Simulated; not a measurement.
# Ir12N2O: the cost of one run

Program: an electronic-structure code. Level of theory: DFT PBE+D3(BJ), scalar-relativistic, plane waves, PAW. These are calculated values, not measurements.

2 further runs of the same task are left out: 2 set aside as unsound or not needed.

### 1 The structure to begin with

The structure is trigonal, space group P-3m1 (No. 164). Conventional cell: a = 2.716 Å, b = 2.716 Å, c = 20.435 Å, α = 90.00°, β = 90.00°, γ = 120.00°. Ir (site symmetry 3m) has 9 Ir at 2.68 to 2.72 Å as nearest neighbours. Ir (site symmetry -3m) is surrounded by 12 Ir at 2.68 to 2.72 Å.

Structure file:

```
CELL_PARAMETERS angstrom
5.43132 0.00000 0.00000
-2.71566 4.70366 0.00000
0.00000 0.00000 20.43465
ATOMIC_POSITIONS crystal
Ir 0.33333 0.16667 0.39149
Ir 0.33333 0.66667 0.39149
Ir 0.83333 0.16667 0.39149
Ir 0.83333 0.66667 0.39149
Ir 0.66667 0.33333 0.49788
Ir 0.66667 0.83333 0.49788
Ir 0.16667 0.33333 0.49788
Ir 0.16667 0.83333 0.49788
Ir 0.00000 0.50000 0.60427
Ir 0.00000 0.00000 0.60427
Ir 0.50000 0.50000 0.60427
Ir 0.50000 0.00000 0.60427
```

Miller indices refer to the conventional cell of the relaxed bulk, Fm-3m (No. 225): a = 3.841 Å, b = 3.841 Å, c = 3.841 Å, α = 90.00°, β = 90.00°, γ = 90.00°.

It is a (111) slab, 4.4 Å thick as cut, with 16 Å of vacuum, in a 2×2 surface cell; its outer planes are Ir (top) and Ir (bottom). An earlier relaxation, lower half held, gave -143222.1502 eV, work function 5.30 eV.

### 2 N2O, tilted, over a bridge (Ir-Ir) site

File input.yaml:

```yaml
crystal:
  lattice:
    - [5.4313155564, 0.0, 0.0]
    - [-2.7156577782, 4.7036572478, 0.0]
    - [0.0, 0.0, 24.2489505817]
  atoms:
    - { symbol: Ir, position: [0.3333333333, 0.1666666667, 0.3299111841] }
    - { symbol: Ir, position: [0.3333333333, 0.6666666667, 0.3299111841] }
    - { symbol: Ir, position: [0.8333333333, 0.1666666667, 0.3299111841] }
    - { symbol: Ir, position: [0.8333333333, 0.6666666667, 0.3299111841] }
    - { symbol: Ir, position: [0.6666666667, 0.3333333333, 0.4195674114] }
    - { symbol: Ir, position: [0.6666666667, 0.8333333333, 0.4195674114] }
    - { symbol: Ir, position: [0.1666666667, 0.3333333333, 0.4195674114] }
    - { symbol: Ir, position: [0.1666666667, 0.8333333333, 0.4195674114] }
    - { symbol: Ir, position: [0.0, 0.5, 0.5092227278] }
    - { symbol: Ir, position: [0.0, 0.0, 0.5092227278] }
    - { symbol: Ir, position: [0.5, 0.5, 0.5092227278] }
    - { symbol: Ir, position: [0.5, 0.0, 0.5092227278] }
    - { symbol: "N", position: [0.25, 0.5, 0.6164438626] }
    - { symbol: "N", position: [0.4244212649, 0.5794799866, 0.654189826] }
    - { symbol: O, position: [0.5957588068, 0.657543185, 0.6912635953] }
basis:
  ecutwfc: 420
kpoints:
  mp_grid: { grid: [4, 4, 1] }
hamiltonian:
  xc: pbe
  dispersion: d3bj
scf:
  occupations: { method: gaussian, width: 0.1 }
output:
  forces: true
  eigenvalues: true
  write_density: true
  write_potential: true
  elf: true
  volumetric_format: npy
relax:
  adjacent_minimum: "off"
  f_tol: 0.04
  max_steps: 100
  constraints: [{ sites: [0, 1, 2, 3] }]
efield:
  axis: 3
  dipole_correction: true
  ramp_width: 0.04
```

Launch:

```
$ dft run input.yaml --threads 4 --pin off --max-ram 12288MiB --backend cpu --events-out ev --progress --plain --runs-dir out
```

Q: Estimate wall time and peak memory on 4 threads of AMD EPYC 7R13 (Zen 3), shared host.

About 10 min, with a peak of 2.4 GiB.
